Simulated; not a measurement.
# Ir2Ru3: properties of a relaxed candidate, part 2 of 3

Aim: for this structure of Ir2Ru3, compute bands, density of states and charges, tighten the relaxation and compute its phonons.

DFT PBE, scalar-relativistic, plane waves, PAW. Earlier steps stand in the parts before.

### 4 Relaxing to 0.001 eV/Å, on the response runs' mesh and smearing

input.yaml

```yaml
crystal:
  lattice:
    - [1.3546572805, 0.7821117456, 11.0737898163]
    - [-1.3546572805, 0.7821117456, 11.0737898163]
    - [0.0, -1.5642234911, 11.0737898163]
  atoms:
    - { symbol: Ru, position: [0.1990265836, 0.1990265836, 0.1990265836] }
    - { symbol: Ru, position: [0.8009734164, 0.8009734164, 0.8009734164] }
    - { symbol: Ru, position: [0.0, 0.0, 0.0] }
    - { symbol: Ir, position: [0.3999136981, 0.3999136981, 0.3999136981] }
    - { symbol: Ir, position: [0.6000863019, 0.6000863019, 0.6000863019] }
basis:
  ecutwfc: 420
kpoints:
  mp_grid: { grid: [18, 18, 18] }
hamiltonian:
  xc: pbe
scf:
  occupations: { method: fermi_dirac, width: 0.15 }
output:
  forces: true
  stress: true
  eigenvalues: true
relax:
  adjacent_minimum: "off"
  f_tol: 0.001
  max_steps: 60
  cell: { stress_tol: 0.01 }
```

Run with:

```bash
> dft run input.yaml --threads 4 --pin off --max-ram 8192MiB --backend cpu --events-out ev --progress --plain --runs-dir out
```

The program printed:

```text
Warning: RAYON_NUM_THREADS=4 ignored (pool sized by the plan → 4); use --threads N
basis.fft_grid_basis auto: the FFT boxes are laid along the combinations [[1, 0, -1], [0, 1, -1], [0, 0, 1]] of the cell's own vectors, 2.709, 2.709 and 11.184 Å long. The dense box has 20×20×75 points. Along the cell's own vectors, as sized, it would have 75×75×75, 14.06 times as many. Of the 12 symmetry operations that the crystal satisfies within crystal.symmetry.tolerance (time reversal apart; of a slab, those that keep its plane) the dense box along the cell's own vectors carries 12, and the one as laid loses 8 of those. basis.fft_grid_basis: typed keeps the cell's own vectors: state it where this run's energies or levels are differenced outside the engine with another run's, or held beside a run that keeps those vectors.
band count auto-derived: 51 (N_el = 82.0; filled up to band 41; 50 by the electrons, moments and atoms)
Engine: dft, x86_64-unknown-linux-gnu
Pseudopotentials: kind: paw
Pseudopotential: Ru, paw, valence charge 16, recommended cutoff 420 eV (normal), Ru.paw
Pseudopotential: Ir, paw, valence charge 17, recommended cutoff 420 eV (normal), Ir.paw
Functional definition: PBE
  parameter kappa = 0.804
  parameter beta = 0.06672455060314922
  exchange = pbe_x(kappa = kappa, mu = beta*pi^2/3)
  correlation = pbe_c(beta = beta)
Crystal: 5 atoms, lattice volume = 70.396 Å³
Basis set: ecut = 420 eV, 1375 PW (Γ), FFT grids on a1−a3, a2−a3, a3, exchange–correlation on 40×40×150 points (8 copies of the dense FFT grid, shifted against one another)
Bands: 51, of which v1, the nominal top of the filled ones, is band 41 counted from 1 (40 counted from 0)
Symmetry: 12 space group operations
Space group: R-3m (ITA 166), of the structure as read, at distance tolerance 4.1e-5 Å
k-points: 580 of 5832
Non-local potential: Ru, projectors of the file, l = 0: 3, l = 1: 2, l = 2: 2, l = 3: 1
Non-local potential: Ir, projectors of the file, l = 0: 3, l = 1: 2, l = 2: 2, l = 3: 1
PAW form: soft (Blöchl's): semilocal exchange-correlation on the pseudo side does not see the compensation charge
PAW one-centre angular grid: Ru, 590 points (default); XC on 64 Gauss nodes
PAW one-centre angular grid: Ir, 590 points (default); XC on 64 Gauss nodes
Initial density: superposition of atomic densities (neutral atoms: chi_scale 0, normalization atom), corrected by the library's trained network
Initial wavefunctions: pseudopotential atomic-orbital guess
Functional: x = pbe(κ = 0.804, μ = 0.2195149727645171), c = pbe(β = 0.06672455060314922)
SCF iter   1: F=—  HF=-41506.815610 eV  |F-HF|=—  |Δ(HF+E_count)|=         —  Δρ=5.17e-3  dr2=1.16e-2  ethr=1.77e-3  ⟨swp⟩=5.8  Hψ=94222  notcnv=0  defer=25
preconditioner: auto → Kerker (q_TF=auto, 2.799 Å⁻¹)  [metal: Δε(μ)=0.001 eV  Ē_g=6.557 eV  σ=0.150 eV  W_gap=0.00  n_scr=26 (ndim 8)  ℏωp=28.7 eV  f_vac=0.000  D(μ)=4.98/eV (n_scr^D=60)]
SCF iter   2: F=—  HF=-41506.821138 eV  |F-HF|=—  |Δ(HF+E_count)|=   5.53e-3  Δρ=2.89e-3  dr2=4.10e-3  ethr=1.42e-5  ⟨swp⟩=2.0  Hψ=54418  notcnv=0  defer=25
SCF iter   3: F=—  HF=-41506.822338 eV  |F-HF|=—  |Δ(HF+E_count)|=   1.20e-3  Δρ=2.29e-4  dr2=8.01e-5  ethr=5.00e-6  ⟨swp⟩=1.0  Hψ=29471  notcnv=0  defer=25
SCF iter   4: F=—  HF=-41506.822298 eV  |F-HF|=—  |Δ(HF+E_count)|=   4.06e-5  Δρ=1.10e-4  dr2=2.75e-5  ethr=9.76e-8  ⟨swp⟩=2.0  Hψ=47841  notcnv=0  defer=25
SCF iter   5: F=—  HF=-41506.822298 eV  |F-HF|=—  |Δ(HF+E_count)|=   2.29e-7  Δρ=2.68e-5  dr2=9.73e-7  ethr=3.35e-8  ⟨swp⟩=1.0  Hψ=29469  notcnv=0  defer=25
SCF iter   6: F=-41506.822298 eV  HF=-41506.822298 eV  |F-HF|=6.55e-8  |Δ(HF+E_count)|=   8.74e-8  Δρ=6.42e-6  dr2=7.89e-8  ethr=1.22e-10  ⟨swp⟩=5.2  Hψ=97684  notcnv=0
SCF 1 converged in 6 iterations: F = -41506.822298 eV  dr2 = 7.89e-8
relax step   1: F+E_penalty+E_count = -41506.82229756 eV  Δ(F+E_penalty+E_count) = +0.000e0 eV  max|allowed force component| = 4.130e-2 eV/Å  Δτ_max = 0.0000 Å  P = +0.651 GPa  Ω = 70.396 Å³  (6 SCF iters, dr2 threshold 1.00e-7 eV, accepted)
Crystal: 5 atoms, lattice volume = 70.769 Å³
Basis set: ecut = 420 eV, 1399 PW (Γ), FFT grids on a1−a3, a2−a3, a3, exchange–correlation on 40×40×150 points (8 copies of the dense FFT grid, shifted against one another)
Initial density: handed on by an earlier stage of this run
Initial wavefunctions: those handed on with the density
iter 1 solved again at ethr=2.15e-7 eV; its pass at ethr=3.10e-3 eV (dr2=1.76e-4 eV) is discarded
SCF iter   1: F=—  HF=-41506.821795 eV  |F-HF|=—  |Δ(HF+E_count)|=         —  Δρ=4.98e-4  dr2=1.78e-4  ethr=2.15e-7  ⟨swp⟩=2.6  Hψ=118370  notcnv=0
preconditioner: auto → Kerker (q_TF=auto, 2.796 Å⁻¹)  [metal: Δε(μ)=0.002 eV  Ē_g=6.513 eV  σ=0.150 eV  W_gap=0.00  n_scr=26 (ndim 8)  ℏωp=28.6 eV  f_vac=0.000  D(μ)=5.03/eV (n_scr^D=60)]
SCF iter   2: F=—  HF=-41506.821749 eV  |F-HF|=—  |Δ(HF+E_count)|=   4.68e-5  Δρ=2.87e-4  dr2=5.91e-5  ethr=2.15e-7  ⟨swp⟩=1.0  Hψ=29580  notcnv=0
SCF iter   3: F=—  HF=-41506.821742 eV  |F-HF|=—  |Δ(HF+E_count)|=   6.86e-6  Δρ=4.12e-5  dr2=2.45e-6  ethr=7.21e-8  ⟨swp⟩=2.2  Hψ=41775  notcnv=0
iter 4 did not close the SCF: its close was put off for the readings that it lacked (scf_convergence_deferred on its scf_iter line)
SCF iter   4: F=-41506.821741 eV  HF=-41506.821741 eV  |F-HF|=1.17e-7  |Δ(HF+E_count)|=   3.19e-7  Δρ=1.07e-5  dr2=1.58e-7  ethr=2.99e-9  ⟨swp⟩=2.3  Hψ=41100  notcnv=0
iter 5 did not close the SCF: its close was put off for the readings that it lacked (scf_convergence_deferred on its scf_iter line)
SCF iter   5: F=-41506.821741 eV  HF=-41506.821741 eV  |F-HF|=7.31e-9  |Δ(HF+E_count)|=   1.86e-8  Δρ=2.44e-6  dr2=9.00e-9  ethr=1.93e-10  ⟨swp⟩=2.0  Hψ=40899  notcnv=0
SCF iter   6: F=-41506.821741 eV  HF=-41506.821741 eV  |F-HF|=1.24e-10  |Δ(HF+E_count)|=   1.29e-9  Δρ=6.56e-7  dr2=2.64e-10  ethr=1.10e-11  ⟨swp⟩=1.2  Hψ=84471  notcnv=0
SCF 2 converged in 6 iterations: F = -41506.821741 eV  dr2 = 2.64e-10
relax step   2: F+E_penalty+E_count = -41506.82174137 eV  Δ(F+E_penalty+E_count) = +5.562e-4 eV  max|allowed force component| = 1.512e-2 eV/Å  Δτ_max = 0.0036 Å  P = -1.014 GPa  Ω = 70.769 Å³  energy of the carried Pulay correction = -1.752e-4 eV  (6 SCF iters, dr2 threshold 5.00e-7 eV, rejected (line search))
Crystal: 5 atoms, lattice volume = 70.547 Å³
Basis set: ecut = 420 eV, 1387 PW (Γ), FFT grids on a1−a3, a2−a3, a3, exchange–correlation on 40×40×150 points (8 copies of the dense FFT grid, shifted against one another)
iter 1 solved again at ethr=7.28e-8 eV; its pass at ethr=3.10e-3 eV (dr2=5.97e-5 eV) is discarded
SCF iter   1: F=—  HF=-41506.822684 eV  |F-HF|=—  |Δ(HF+E_count)|=         —  Δρ=2.78e-4  dr2=5.73e-5  ethr=7.28e-8  ⟨swp⟩=2.5  Hψ=116053  notcnv=0
preconditioner: auto → Kerker (q_TF=auto, 2.798 Å⁻¹)  [metal: Δε(μ)=0.001 eV  Ē_g=6.542 eV  σ=0.150 eV  W_gap=0.00  n_scr=26 (ndim 8)  ℏωp=28.7 eV  f_vac=0.000  D(μ)=5.00/eV (n_scr^D=60)]
SCF iter   2: F=—  HF=-41506.822654 eV  |F-HF|=—  |Δ(HF+E_count)|=   2.98e-5  Δρ=1.58e-4  dr2=1.75e-5  ethr=6.99e-8  ⟨swp⟩=1.0  Hψ=29580  notcnv=0
SCF iter   3: F=—  HF=-41506.822651 eV  |F-HF|=—  |Δ(HF+E_count)|=   3.55e-6  Δρ=2.35e-5  dr2=5.71e-7  ethr=2.14e-8  ⟨swp⟩=2.1  Hψ=41624  notcnv=0
SCF iter   4: F=—  HF=-41506.822651 eV  |F-HF|=—  |Δ(HF+E_count)|=   4.99e-8  Δρ=5.02e-6  dr2=3.23e-8  ethr=6.96e-10  ⟨swp⟩=2.4  Hψ=46256  notcnv=0
SCF iter   5: F=—  HF=-41506.822650 eV  |F-HF|=—  |Δ(HF+E_count)|=   3.18e-9  Δρ=1.26e-6  dr2=2.47e-9  ethr=3.94e-11  ⟨swp⟩=2.0  Hψ=41321  notcnv=0
SCF iter   6: F=—  HF=-41506.822650 eV  |F-HF|=—  |Δ(HF+E_count)|=  3.20e-10  Δρ=3.20e-7  dr2=6.85e-11  ethr=3.01e-12  ⟨swp⟩=2.7  Hψ=51860  notcnv=0
SCF iter   7: F=—  HF=-41506.822650 eV  |F-HF|=—  |Δ(HF+E_count)|=    0.00e0  Δρ=7.83e-8  dr2=6.53e-12  ethr=1.00e-12  ⟨swp⟩=1.0  Hψ=29580  notcnv=0
SCF iter   8: F=-41506.822650 eV  HF=-41506.822650 eV  |F-HF|=0.00e0  |Δ(HF+E_count)|=  1.46e-11  Δρ=2.67e-8  dr2=3.50e-13  ethr=1.00e-12  ⟨swp⟩=4.7  Hψ=108930  notcnv=0
SCF 3 converged in 8 iterations: F = -41506.822650 eV  dr2 = 3.50e-13
relax step   3: F+E_penalty+E_count = -41506.82265050 eV  Δ(F+E_penalty+E_count) = -3.529e-4 eV  max|allowed force component| = 8.829e-3 eV/Å  Δτ_max = 0.0020 Å  P = -0.029 GPa  Ω = 70.547 Å³  energy of the carried Pulay correction = -7.126e-5 eV  (8 SCF iters, accepted)
Crystal: 5 atoms, lattice volume = 70.543 Å³
iter 1 solved again at ethr=2.98e-9 eV; its pass at ethr=3.10e-3 eV (dr2=2.44e-6 eV) is discarded
SCF iter   1: F=—  HF=-41506.822683 eV  |F-HF|=—  |Δ(HF+E_count)|=         —  Δρ=3.59e-5  dr2=2.37e-6  ethr=2.98e-9  ⟨swp⟩=2.4  Hψ=104078  notcnv=0
preconditioner: auto → Kerker (q_TF=auto, 2.798 Å⁻¹)  [metal: Δε(μ)=0.000 eV  Ē_g=6.542 eV  σ=0.150 eV  W_gap=0.00  n_scr=26 (ndim 8)  ℏωp=28.7 eV  f_vac=0.000  D(μ)=5.00/eV (n_scr^D=60)]
SCF iter   2: F=—  HF=-41506.822657 eV  |F-HF|=—  |Δ(HF+E_count)|=   2.66e-5  Δρ=2.05e-5  dr2=8.22e-7  ethr=2.90e-9  ⟨swp⟩=1.0  Hψ=29580  notcnv=0
SCF iter   3: F=—  HF=-41506.822657 eV  |F-HF|=—  |Δ(HF+E_count)|=   4.59e-8  Δρ=3.03e-6  dr2=3.56e-8  ethr=1.00e-9  ⟨swp⟩=1.0  Hψ=29580  notcnv=0
iter 4 did not close the SCF: its close was put off for the readings that it lacked (scf_convergence_deferred on its scf_iter line)
SCF iter   4: F=-41506.822657 eV  HF=-41506.822657 eV  |F-HF|=1.95e-9  |Δ(HF+E_count)|=   3.68e-9  Δρ=9.73e-7  dr2=2.21e-9  ethr=4.34e-11  ⟨swp⟩=1.9  Hψ=41288  notcnv=0
iter 5 did not close the SCF: its close was put off for the readings that it lacked (scf_convergence_deferred on its scf_iter line)
SCF iter   5: F=-41506.822657 eV  HF=-41506.822657 eV  |F-HF|=2.26e-10  |Δ(HF+E_count)|=  1.24e-10  Δρ=3.25e-7  dr2=2.57e-10  ethr=2.70e-12  ⟨swp⟩=1.9  Hψ=40282  notcnv=0
SCF iter   6: F=-41506.822657 eV  HF=-41506.822657 eV  |F-HF|=7.28e-12  |Δ(HF+E_count)|=  7.28e-12  Δρ=7.49e-8  dr2=8.63e-12  ethr=1.00e-12  ⟨swp⟩=1.9  Hψ=71634  notcnv=0
SCF 4 converged in 6 iterations: F = -41506.822657 eV  dr2 = 8.63e-12
relax step   4: F+E_penalty+E_count = -41506.82265682 eV  Δ(F+E_penalty+E_count) = -6.321e-6 eV  max|allowed force component| = 4.700e-3 eV/Å  Δτ_max = 0.0004 Å  P = -0.008 GPa  Ω = 70.543 Å³  energy of the carried Pulay correction = -6.927e-5 eV  (6 SCF iters, dr2 threshold 5.70e-9 eV, accepted)
Crystal: 5 atoms, lattice volume = 70.542 Å³
iter 1 solved again at ethr=2.22e-9 eV; its pass at ethr=3.10e-3 eV (dr2=1.82e-6 eV) is discarded
SCF iter   1: F=—  HF=-41506.822686 eV  |F-HF|=—  |Δ(HF+E_count)|=         —  Δρ=3.37e-5  dr2=1.77e-6  ethr=2.22e-9  ⟨swp⟩=2.0  Hψ=92978  notcnv=0
SCF iter   2: F=—  HF=-41506.822659 eV  |F-HF|=—  |Δ(HF+E_count)|=   2.66e-5  Δρ=1.99e-5  dr2=8.59e-7  ethr=2.16e-9  ⟨swp⟩=1.0  Hψ=29580  notcnv=0
SCF iter   3: F=—  HF=-41506.822659 eV  |F-HF|=—  |Δ(HF+E_count)|=   8.56e-8  Δρ=3.81e-6  dr2=1.46e-8  ethr=1.05e-9  ⟨swp⟩=2.5  Hψ=40579  notcnv=0
iter 4 did not close the SCF: its close was put off for the readings that it lacked (scf_convergence_deferred on its scf_iter line)
SCF iter   4: F=-41506.822659 eV  HF=-41506.822659 eV  |F-HF|=1.14e-9  |Δ(HF+E_count)|=  6.98e-10  Δρ=7.83e-7  dr2=1.33e-9  ethr=1.78e-11  ⟨swp⟩=1.3  Hψ=31911  notcnv=0
iter 5 did not close the SCF: its close was put off for the readings that it lacked (scf_convergence_deferred on its scf_iter line)
SCF iter   5: F=-41506.822659 eV  HF=-41506.822659 eV  |F-HF|=1.53e-10  |Δ(HF+E_count)|=  2.91e-11  Δρ=3.05e-7  dr2=1.69e-10  ethr=1.62e-12  ⟨swp⟩=1.9  Hψ=30241  notcnv=0
SCF iter   6: F=-41506.822659 eV  HF=-41506.822659 eV  |F-HF|=1.46e-11  |Δ(HF+E_count)|=  2.91e-11  Δρ=6.71e-8  dr2=4.81e-12  ethr=1.00e-12  ⟨swp⟩=2.0  Hψ=83341  notcnv=0
SCF 5 converged in 6 iterations: F = -41506.822659 eV  dr2 = 4.81e-12
relax step   5: F+E_penalty+E_count = -41506.82265896 eV  Δ(F+E_penalty+E_count) = -2.144e-6 eV  max|allowed force component| = 9.642e-4 eV/Å  Δτ_max = 0.0004 Å  P = -0.001 GPa  Ω = 70.542 Å³  energy of the carried Pulay correction = -6.879e-5 eV  (6 SCF iters, dr2 threshold 1.38e-9 eV, accepted)
Initial wavefunctions: pseudopotential atomic-orbital guess (no wavefunctions were taken with the density)
iter 1 solved again at ethr=4.05e-8 eV; its pass at ethr=3.10e-3 eV (dr2=3.32e-5 eV) is discarded
SCF iter   1: F=—  HF=-41506.822751 eV  |F-HF|=—  |Δ(HF+E_count)|=         —  Δρ=4.58e-5  dr2=3.51e-8  ethr=4.05e-8  ⟨swp⟩=3.2  Hψ=176369  notcnv=0
SCF iter   2: F=—  HF=-41506.822725 eV  |F-HF|=—  |Δ(HF+E_count)|=   2.61e-5  Δρ=2.33e-5  dr2=9.06e-9  ethr=4.28e-11  ⟨swp⟩=2.8  Hψ=55477  notcnv=0
SCF iter   3: F=—  HF=-41506.822726 eV  |F-HF|=—  |Δ(HF+E_count)|=   6.83e-7  Δρ=7.92e-7  dr2=7.44e-11  ethr=1.11e-11  ⟨swp⟩=1.0  Hψ=29580  notcnv=0
SCF iter   4: F=—  HF=-41506.822726 eV  |F-HF|=—  |Δ(HF+E_count)|=  4.95e-10  Δρ=2.00e-7  dr2=8.90e-12  ethr=1.00e-12  ⟨swp⟩=1.0  Hψ=29580  notcnv=0
iter 5 did not close the SCF: its close was put off for the readings that it lacked (scf_convergence_deferred on its scf_iter line)
SCF iter   5: F=-41506.822726 eV  HF=-41506.822726 eV  |F-HF|=1.46e-11  |Δ(HF+E_count)|=    0.00e0  Δρ=4.45e-8  dr2=6.45e-13  ethr=1.00e-12  ⟨swp⟩=1.0  Hψ=29580  notcnv=0
iter 6 did not close the SCF: its close was put off for the readings that it lacked (scf_convergence_deferred on its scf_iter line)
SCF iter   6: F=-41506.822726 eV  HF=-41506.822726 eV  |F-HF|=7.28e-12  |Δ(HF+E_count)|=    0.00e0  Δρ=8.46e-9  dr2=2.98e-14  ethr=1.00e-12  ⟨swp⟩=1.0  Hψ=29580  notcnv=0
iter 7 did not close the SCF: its close was put off for the readings that it lacked (scf_convergence_deferred on its scf_iter line)
SCF iter   7: F=-41506.822726 eV  HF=-41506.822726 eV  |F-HF|=7.28e-12  |Δ(HF+E_count)|=  1.46e-11  Δρ=1.45e-9  dr2=2.60e-15  ethr=1.00e-12  ⟨swp⟩=1.0  Hψ=29580  notcnv=0
iter 8 did not close the SCF: its close was put off for the readings that it lacked (scf_convergence_deferred on its scf_iter line)
SCF iter   8: F=-41506.822726 eV  HF=-41506.822726 eV  |F-HF|=2.91e-11  |Δ(HF+E_count)|=  1.46e-11  Δρ=6.84e-10  dr2=5.14e-16  ethr=1.00e-12  ⟨swp⟩=1.0  Hψ=29580  notcnv=0
SCF iter   9: F=-41506.822726 eV  HF=-41506.822726 eV  |F-HF|=7.28e-12  |Δ(HF+E_count)|=    0.00e0  Δρ=1.46e-10  dr2=3.71e-17  ethr=1.00e-12  ⟨swp⟩=2.0  Hψ=70303  notcnv=0
SCF 6 converged in 9 iterations: F = -41506.822726 eV  dr2 = 3.71e-17
relax step   6: F+E_penalty+E_count = -41506.82272576 eV  Δ(F+E_penalty+E_count) = -6.679e-5 eV  max|allowed force component| = 9.604e-4 eV/Å  Δτ_max = 0.0000 Å  P = -0.002 GPa  Ω = 70.542 Å³  stress off target by 3.03e-3 GPa  SCF on the basis re-selected at this cell (its energy is not comparable with the rows above)  (9 SCF iters)
basis re-selected at this cell: Δ(F+E_penalty+E_count) = -6.679e-5 eV, ΔP = -0.002 GPa vs the last step (what re-selecting the basis moved, of the pressure what is left beyond the Pulay correction that the steps carried, after the strain that the cell walked since its last selection, with what the two solves' SCF thresholds leave and, on support functions, any second-order correction that the steps lacked; it is no measure of the basis error at this ecutwfc). This SCF's stress stands 3.03e-3 GPa from its target on what of the cell is left free (relax.cell.stress_tol is 1.00e-2 GPa) and its largest allowed force component is 9.60e-4 eV/Å (relax.f_tol is 1.00e-3 eV/Å): within both
SCF converged after 9 iterations
Free energy (F): -41506.822726 eV
Harris-Foulkes:  -41506.822726 eV  (|F-HF|=7.28e-12)
Internal energy: -41506.451030 eV  (E = F + TS)
E sigma→0 (E₀):  -41506.636878 eV
Entropy (-TS):   -0.371696 eV (-74.339 meV/atom)
Fermi energy:    23.745724 eV
--- Per-component energies (eV) ---
  E_band       = -371.709145
  E_kinetic    = 2785.090797
  E_local      = -6022.680333  (includes V_loc(G=0)·N_el)
  E_nonlocal   = 1174.795327
  E_hartree    = 2068.144848
  E_xc         = -1106.764222
  E_vxc        = -1316.794536  (∫ρ·V_xc dr)
  E_paw        = -28828.801881  (= ΣΔE_a)
  E_vpaw       = -1128.409656  (= ΣTr[D̂ρ^β])
  E_aug_tail   = -0.000439  (compensation charges beyond the density's cutoff)
  E_ewald      = -11576.235128
  E_smearing   = -0.371696  (= −TS)
  E_closure    = -0.000000  (closes the sum)
  Σ components = -41506.822726   (vs F -41506.822726, Δ=0.00e0)
--- Forces (eV/Å), atoms counted from 1 ---
  atom   1  Ru     0.00000000    -0.00000000    -0.00023102
  atom   2  Ru    -0.00000000     0.00000000     0.00023102
  atom   3  Ru     0.00000000     0.00000000    -0.00000000
  atom   4  Ir    -0.00000000     0.00000000     0.00096044
  atom   5  Ir     0.00000000    -0.00000000    -0.00096044
  max |Σ_I F_I| component: 4.52e-20 eV/Å
--- Stress (GPa, compression-positive) ---
       -0.001669       0.000000      -0.000000
        0.000000      -0.001669      -0.000000
       -0.000000      -0.000000      -0.003027
  P = ⅓ Tr σ = -0.0021 GPa (-0.021 kbar)
--- Band table (eV; the first three rows and the last of 580) ---
  k-point 0: bands = ["-68.8807", "-68.8807", "-49.2875", "-49.2817", "-49.1826", "-25.7480", "-25.7365", "-25.4578", "-25.4578", "-25.4577", "-25.4577", "-19.5226", "-19.3183", "-18.9647", "-18.8524", "-18.8524", "-18.8478", "-18.8478", "-18.7651", "-18.7651", "14.2201", "15.0018", "16.9231", "17.2517", "17.6464", "19.9094", "20.2886", "20.2886", "20.4587", "20.4587", "20.4759", "20.8960", "20.9972", "20.9972", "21.2715", "21.2715", "21.5118", "21.5118", "22.6672", "22.9675", "22.9675", "22.9685", "23.1445", "23.1445", "23.4057", "23.4057", "24.6375", "24.6375", "24.8325", "24.8325", "33.8911"]
  k-point 1: bands = ["-68.8793", "-68.8793", "-49.2844", "-49.2779", "-49.1802", "-25.7452", "-25.7341", "-25.4768", "-25.4767", "-25.4624", "-25.4622", "-19.5169", "-19.3154", "-18.9732", "-18.8748", "-18.8622", "-18.8577", "-18.8542", "-18.7866", "-18.7693", "14.3438", "15.1223", "17.0272", "17.3473", "17.7405", "19.8344", "20.2041", "20.2181", "20.3787", "20.5563", "20.5710", "20.8576", "20.9183", "21.0565", "21.2998", "21.3536", "21.5143", "21.5891", "22.2680", "22.5624", "22.7451", "22.8400", "23.1720", "23.2263", "23.5318", "23.5388", "24.4546", "24.9752", "25.0133", "25.3496", "33.8709"]
  k-point 2: bands = ["-68.8755", "-68.8754", "-49.2755", "-49.2671", "-49.1732", "-25.7369", "-25.7269", "-25.5315", "-25.5311", "-25.4754", "-25.4752", "-19.5010", "-19.3069", "-19.0088", "-18.9390", "-18.8934", "-18.8730", "-18.8722", "-18.8472", "-18.7814", "14.7030", "15.4659", "17.3178", "17.6069", "18.0013", "19.6186", "19.8692", "20.0259", "20.4268", "20.6369", "20.6440", "20.8424", "20.9391", "21.2247", "21.2810", "21.4953", "21.5811", "21.6262", "21.8007", "21.8943", "22.4600", "22.7271", "23.0066", "23.2897", "23.7411", "23.8504", "24.2050", "25.1318", "25.8743", "26.2456", "33.7912"]
  k-point 579: bands = ["-68.8807", "-68.8807", "-49.2875", "-49.2817", "-49.1826", "-25.7483", "-25.7362", "-25.4578", "-25.4578", "-25.4577", "-25.4577", "-19.5235", "-19.3169", "-18.9652", "-18.8524", "-18.8524", "-18.8478", "-18.8478", "-18.7651", "-18.7651", "14.3691", "14.7654", "16.9862", "17.1569", "17.8327", "20.2874", "20.2874", "20.3860", "20.3939", "20.4683", "20.4683", "20.9385", "21.0498", "21.0498", "21.1999", "21.2782", "21.2782", "21.3775", "21.3775", "23.0455", "23.0455", "23.1826", "23.1826", "23.6622", "23.6622", "24.0164", "24.0164", "24.0834", "25.1502", "25.1502", "32.4798"]
--- Relaxed structure (5 steps of the walk, 4 accepted, 1 SCFs on fresh bases) ---
  F+E_penalty+E_count = -41506.82272576 eV   max|allowed force component| = 9.604e-4 eV/Å   (the final SCF, on the basis selected at the relaxed cell)
  cell:  # Å, volume = 70.5418 Å³
    - [1.3552945673904961, 0.7824796833308278, 11.086355093644976]
    - [-1.3552945673904961, 0.7824796833308278, 11.086355093644976]
    - [-8.98813708533184e-34, -1.5649593666115993, 11.08635509364851]
  atoms:
    - { symbol: Ru, position: [0.19895385896687015, 0.19895385896687015, 0.19895385896687015] }
    - { symbol: Ru, position: [0.8010461410331298, 0.8010461410331298, 0.8010461410331298] }
    - { symbol: Ru, position: [-5.221709714967193e-21, -5.221709714967021e-21, -5.221709715134019e-21] }
    - { symbol: Ir, position: [0.39989930108113547, 0.39989930108113547, 0.39989930108113547] }
    - { symbol: Ir, position: [0.6001006989188646, 0.6001006989188646, 0.6001006989188646] }
```

Run time: 5.5 min. Hardware: 4 threads of Intel Xeon at 2.50GHz (Skylake/Cascade Lake), shared host; peak memory 1.6 GiB.

The steps of the relaxation:

```csv
step,energy from step 1 (eV/cell),largest force component (eV/Å),pressure (GPa),volume (Å³)
1,0.0000,0.0413,0.65,70.40
2,0.0006,0.0151,-1.01,70.77
3,-0.0004,0.0088,-0.03,70.55
4,-0.0004,0.0047,-0.01,70.54
5,-0.0004,0.0010,0.00,70.54
6,-0.0004,0.0010,0.00,70.54
```

Step 1 is the start. Step 6 repeats the geometry before it on a plane-wave basis chosen anew for that cell, so its energy need not be comparable with the rows above. Step 2 was tried and not accepted.

Lengths and angles in the start's conventional setting:

|  | before | after | change |
| --- | --- | --- | --- |
| a (Å) | 2.709 | 2.711 | 0.0 % |
| b (Å) | 2.709 | 2.711 | 0.0 % |
| c (Å) | 33.221 | 33.259 | +0.1 % |
| volume (Å³/atom) | 14.08 | 14.11 | +0.2 % |
| shortest distance (Å) | 2.659 | 2.657 | -0.1 % |
| space group (0.01 Å) | R-3m | R-3m | same |

The run keeps the 12 symmetry operations of the start, so it could not have lowered the symmetry.

[end of part 2 of 3]
